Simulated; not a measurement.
# C2H7FSi2: single points with varied inputs, part 2 of 2

Gaussian basis; the settings change from run to run. Earlier steps stand in the parts before.

**6. B3LYP/aug-cc-pVTZ**

Options: unrestricted orbitals, high accuracy.

The input, in.yaml:

```yaml
crystal:
  periodic: [false, false, false]
  atoms:
    - {symbol: C, position_ang: [-1.493517, 0.552860, -0.453061]}
    - {symbol: Si, position_ang: [-0.046404, -0.605042, -0.657413]}
    - {symbol: C, position_ang: [0.983782, -0.686396, 0.922824]}
    - {symbol: Si, position_ang: [2.372620, 0.544512, 0.633709]}
    - {symbol: F, position_ang: [1.520128, 1.918666, 0.806763]}
    - {symbol: H, position_ang: [-2.183360, 0.182011, 0.308704]}
    - {symbol: H, position_ang: [-1.138670, 1.538534, -0.142855]}
    - {symbol: H, position_ang: [-2.044166, 0.663328, -1.389623]}
    - {symbol: H, position_ang: [-0.472423, -1.965578, -1.083179]}
    - {symbol: H, position_ang: [1.387070, -1.693521, 1.059674]}
    - {symbol: H, position_ang: [0.345234, -0.423069, 1.772226]}
    - {symbol: H, position_ang: [0.846806, -0.081305, -1.743772]}
basis:
  gaussian: {orbitals: aug-cc-pVTZ}
magnetization: {spin_polarized: true, initial_magnetization: 0}
hamiltonian: {xc: {name: B3LYP}}
accuracy: high
output: {forces: true}
```

Launch:

```sh
dft run in.yaml --threads 4 --pin off --events-out ev --progress --plain --max-ram 10444MiB
```

Output, cut to the lines that bear on the results:

```text
Functional definition: B3LYP
  name "B3LYP"
  cite "Stephens, Devlin, Chabalowski & Frisch, J. Phys. Chem. 98, 11623 (1994) doi:10.1021/j100096a001"
  cite "Becke, Phys. Rev. A 38, 3098 (1988) doi:10.1103/PhysRevA.38.3098"
  cite "Lee, Yang & Parr, Phys. Rev. B 37, 785 (1988) doi:10.1103/PhysRevB.37.785"
  cite "Vosko, Wilk & Nusair, Can. J. Phys. 58, 1200 (1980) doi:10.1139/p80-159"
[...]
6076 factors; integrals over basis functions are off by at most 3.4e-9 eV
[...]
mean field -20665.19060359 eV, -759.4317473127 hartree, gradient 3.0e-8 eV, S^2 0.000000; 1 other end points of the search recorded, 0 dependent functions left out
[...]
reference -20665.19065738 eV, -759.4317492895 hartree; 28, 28 occupied and 371, 371 virtual orbitals, 6076 factors
Total energy: -20665.19065738 eV, -759.4317492895 hartree
[...]
Atom 2 at     0.983782    -0.686396     0.922824 Å, force    -0.023595    -0.171519     0.185144 eV/Å
Atom 3 at     2.372620     0.544512     0.633709 Å, force     0.514022    -0.285537     0.010255 eV/Å
Atom 4 at     1.520128     1.918666     0.806763 Å, force    -0.250397     0.475645     0.063620 eV/Å
Atom 5 at    -2.183360     0.182011     0.308704 Å, force     0.022749     0.034978    -0.045663 eV/Å
Atom 6 at    -1.138670     1.538534    -0.142855 Å, force    -0.055742    -0.053708    -0.022515 eV/Å
Atom 7 at    -2.044166     0.663328    -1.389623 Å, force     0.011366     0.007246     0.058031 eV/Å
Atom 8 at    -0.472423    -1.965578    -1.083179 Å, force     0.004314     0.028649     0.001470 eV/Å
Atom 9 at     1.387070    -1.693521     1.059674 Å, force    -0.039304     0.071149     0.016426 eV/Å
Atom 10 at     0.345234    -0.423069     1.772226 Å, force     0.062457    -0.037628    -0.043109 eV/Å
Atom 11 at     0.846806    -0.081305    -1.743772 Å, force    -0.041978    -0.029790     0.020284 eV/Å
Dipole moment:    -0.226389    -0.264717     0.114766 e Å
```

It took 51 s on 4 threads of Intel Xeon 6975P-C, shared host; peak memory 6.5 GiB.

Largest force 0.588 eV/Å, dipole 1.76 D, ⟨S²⟩ 0.000.

**7. BHLYP/aug-pcseg-2**

Edit in.yaml of step 6 so:

```diff
@@ -16,6 +16,3 @@
 basis:
-  gaussian: {orbitals: aug-cc-pVTZ}
-magnetization: {spin_polarized: true, initial_magnetization: 0}
-hamiltonian: {xc: {name: B3LYP}}
-accuracy: high
-output: {forces: true}
+  gaussian: {orbitals: aug-pcseg-2}
+hamiltonian: {xc: {name: BHLYP}}
```

Same command.

Output:

```text
Functional definition: BHLYP
  name "BHLYP"
  cite "Becke, J. Chem. Phys. 98, 1372 (1993) doi:10.1063/1.464304"
  cite "Becke, Phys. Rev. A 38, 3098 (1988) doi:10.1103/PhysRevA.38.3098"
  cite "Lee, Yang & Parr, Phys. Rev. B 37, 785 (1988) doi:10.1103/PhysRevB.37.785"
  parameter a = 0.5
  exchange = (1 - a)*b88_x + a*exact_x
  correlation = lyp_c
1857 factors; their error is unknown
mean field evaluation 1: about -20651.6525 eV, gradient 6.8e1 eV
mean field evaluation 2: about -20651.5859 eV, gradient 6.7e1 eV
mean field evaluation 4: about -20661.5611 eV, gradient 3.2e0 eV
mean field evaluation 8: about -20661.5810 eV, gradient 5.4e-2 eV
mean field evaluation 16: about -20661.7766 eV, gradient 6.8e-5 eV
mean field -20661.77660942 eV, -759.3062853409 hartree, gradient 6.8e-5 eV, S^2 0.000000; 0 other end points of the search recorded, 0 dependent functions left out
reference -20661.77684395 eV, -759.3062939599 hartree; 28, 28 occupied and 371, 371 virtual orbitals, 1857 factors
Total energy: -20661.77684395 eV, -759.3062939599 hartree
```

Run time: 4.2 s. Hardware: 4 threads of Intel Xeon 6975P-C, shared host; peak memory 1.2 GiB.

**8. BLYP/def2-TZVPD**

Set apart from the defaults: unrestricted orbitals.

Edit in.yaml of step 7 so:

```diff
@@ -16,3 +16,5 @@
 basis:
-  gaussian: {orbitals: aug-pcseg-2}
-hamiltonian: {xc: {name: BHLYP}}
+  gaussian: {orbitals: def2-TZVPD}
+magnetization: {spin_polarized: true, initial_magnetization: 0}
+hamiltonian: {xc: {name: BLYP}}
+output: {forces: true}
```

The command is unchanged.

Output, cut to the lines that bear on the results:

```text
Functional definition: BLYP
  name "BLYP"
  cite "Becke, Phys. Rev. A 38, 3098 (1988) doi:10.1103/PhysRevA.38.3098"
  cite "Lee, Yang & Parr, Phys. Rev. B 37, 785 (1988) doi:10.1103/PhysRevB.37.785"
[...]
1452 factors; their error is unknown
[...]
mean field -20662.23556839 eV, -759.3231517722 hartree, gradient 3.3e-5 eV, S^2 0.000000; 1 other end points of the search recorded, 0 dependent functions left out
[...]
reference -20662.23599641 eV, -759.3231675016 hartree; 28, 28 occupied and 235, 235 virtual orbitals, 1452 factors
Total energy: -20662.23599641 eV, -759.3231675016 hartree
Atom 0 at    -1.493517     0.552860    -0.453061 Å, force    -0.094633     0.069811    -0.010598 eV/Å
Atom 1 at    -0.046404    -0.605042    -0.657413 Å, force     0.005779    -0.218959    -0.275982 eV/Å
Atom 2 at     0.983782    -0.686396     0.922824 Å, force    -0.017705    -0.138601     0.089229 eV/Å
Atom 3 at     2.372620     0.544512     0.633709 Å, force     0.752185    -0.397732    -0.043590 eV/Å
Atom 4 at     1.520128     1.918666     0.806763 Å, force    -0.354558     0.749319     0.098512 eV/Å
Atom 5 at    -2.183360     0.182011     0.308704 Å, force    -0.136856    -0.042951     0.124575 eV/Å
Atom 6 at    -1.138670     1.538534    -0.142855 Å, force     0.009507     0.169779     0.043619 eV/Å
Atom 7 at    -2.044166     0.663328    -1.389623 Å, force    -0.116431     0.037006    -0.152329 eV/Å
Atom 8 at    -0.472423    -1.965578    -1.083179 Å, force    -0.022731    -0.068077    -0.032810 eV/Å
Atom 9 at     1.387070    -1.693521     1.059674 Å, force     0.049314    -0.166359     0.055552 eV/Å
Atom 10 at     0.345234    -0.423069     1.772226 Å, force    -0.080588     0.008072     0.157608 eV/Å
Atom 11 at     0.846806    -0.081305    -1.743772 Å, force     0.006719    -0.001310    -0.053787 eV/Å
Dipole moment:    -0.233060    -0.248905     0.114242 e Å
```

Wall time 3.7 s (4 threads of Intel Xeon 6975P-C, shared host).

Largest force 0.852 eV/Å, dipole 1.73 D, ⟨S²⟩ 0.000.

**9. PBEsol/6-31++G****

This run has D4 dispersion.

Edit in.yaml of step 8 so:

```diff
@@ -16,5 +16,3 @@
 basis:
-  gaussian: {orbitals: def2-TZVPD}
-magnetization: {spin_polarized: true, initial_magnetization: 0}
-hamiltonian: {xc: {name: BLYP}}
-output: {forces: true}
+  gaussian: {orbitals: "6-31++G**"}
+hamiltonian: {xc: {name: PBEsol}, dispersion: d4}
```

Launched as before.

Output:

```text
Functional definition: PBEsol
  name "PBEsol"
  cite "Perdew et al., Phys. Rev. Lett. 100, 136406 (2008) doi:10.1103/PhysRevLett.100.136406"
  cite "Perdew, Burke & Ernzerhof, Phys. Rev. Lett. 77, 3865 (1996) doi:10.1103/PhysRevLett.77.3865"
  parent pbesol
  exchange = pbesol_x
  correlation = pbesol_c
1438 factors; their error is unknown
mean field evaluation 1: about -20579.9816 eV, gradient 9.2e1 eV
mean field evaluation 2: about -20522.3362 eV, gradient 1.5e2 eV
mean field evaluation 4: about -20599.4913 eV, gradient 1.2e1 eV
mean field evaluation 8: about -20599.9454 eV, gradient 2.1e-1 eV
mean field evaluation 16: about -20599.8745 eV, gradient 5.2e-4 eV
mean field -20599.87450285 eV, -757.0314248833 hartree, gradient 1.9e-5 eV, S^2 0.000000; 0 other end points of the search recorded, 0 dependent functions left out
reference -20599.87459165 eV, -757.0314281466 hartree; 28, 28 occupied and 117, 117 virtual orbitals, 1438 factors
Total energy: -20599.97459722 eV, -757.0351032834 hartree
```

Run time: 0.85 s. Hardware: 4 threads of Intel Xeon 6975P-C, shared host.

**10. wB97M-V/6-31G**

This run has unrestricted orbitals.

Edit in.yaml of step 9 so:

```diff
@@ -16,3 +16,4 @@
 basis:
-  gaussian: {orbitals: "6-31++G**"}
-hamiltonian: {xc: {name: PBEsol}, dispersion: d4}
+  gaussian: {orbitals: 6-31G}
+magnetization: {spin_polarized: true, initial_magnetization: 0}
+hamiltonian: {xc: {name: wB97M-V}}
```

Same command.

Output, cut to the lines that bear on the results:

```text
Functional definition: wB97M-V
  name "wB97M-V"
  cite "Mardirossian & Head-Gordon, J. Chem. Phys. 144, 214110 (2016) doi:10.1063/1.4952647"
  cite "Becke, J. Chem. Phys. 107, 8554 (1997) doi:10.1063/1.475007"
  cite "Vydrov & Van Voorhis, J. Chem. Phys. 133, 244103 (2010) doi:10.1063/1.3521275"
  # Of w^i u^j: cxij and so on, Table III.
[...]
  gx(w, u) = 1 - cx + cx01*u + cx10*w
  gss(w, u) = css00 + css04*u^4 + css10*w + css20*w^2 + css43*w^4*u^3
  gos(w, u) = cos00 + cos10*w + (cos20 + cos21*u)*w^2 + (cos60 + cos61*u)*w^6
[...]
      + integral(e_c_pw_mod_opposite_spin*gos(b97_w_opposite, b97_u_opposite)) + vv10(b, c)
834 factors; integrals over basis functions are off by at most 1.9e-4 eV
333 factors; integrals over basis functions are off by at most 4.0e-6 eV
[...]
mean field -20654.31869373 eV, -759.0322119944 hartree, gradient 5.5e-5 eV, S^2 0.000000; 0 other end points of the search recorded, 0 dependent functions left out
reference -20654.31873711 eV, -759.0322135887 hartree; 28, 28 occupied and 39, 39 virtual orbitals, 834 factors
Total energy: -20654.31873711 eV, -759.0322135887 hartree
```

Run time: 3 s. Hardware: 4 threads of Intel Xeon 6975P-C, shared host.

⟨S²⟩ 0.000.

**11. The runs in one table**

```tsv
level	charge	multiplicity	geometry	functions	energy (eV)	time
RPA/aug-cc-pVTZ	0	1	relaxed	399	-20642.353	12 s
wB97X/def2-mTZVPP	0	1	relaxed	151	-20662.043	3 s
PBEsol/aug-pcseg-2	1	2	shaken	399	-20591.526	16 s
CAM-B3LYP/def2-TZVP	0	1	relaxed	209	-20694.965	7 s
B3LYP/aug-cc-pVTZ	0	1	relaxed	399	-20665.191	51 s
BHLYP/aug-pcseg-2	0	1	relaxed	399	-20661.777	4.2 s
BLYP/def2-TZVPD	0	1	relaxed	263	-20662.236	3.7 s
PBEsol/6-31++G**	0	1	relaxed	145	-20599.975	0.85 s
wB97M-V/6-31G	0	1	relaxed	67	-20654.319	3 s
```

**12. Results**

This closing draws on all 2 parts.

| quantity | value |
| --- | --- |
| runs | 9 |
| quickest | PBEsol/6-31++G**, 0.85 s |
| slowest | B3LYP/aug-cc-pVTZ, 51 s |
| spread of total energies, same state and geometry | 95.0 eV |
| dipole, same state and geometry | 1.73 to 1.79 D |

In words: B3LYP/aug-cc-pVTZ took 60 times as long as PBEsol/6-31++G**. The jobs differ in tasks and options as well as level. Total energies at one charge and spin differ by 95 eV between levels, so only differences within one level mean anything. Some of these runs are scalar-relativistic and others not, which shifts the totals of all-electron atoms past neon by eV; core potentials, where a basis has them, take the core out of the total altogether. At the PBE0-D4/def2-TZVP geometry and in the same state, runs without warnings or point charges leave forces up to 0.85 eV/Å (BLYP/def2-TZVPD). At that geometry and state the dipole changes by 4 % between the lowest and highest value.
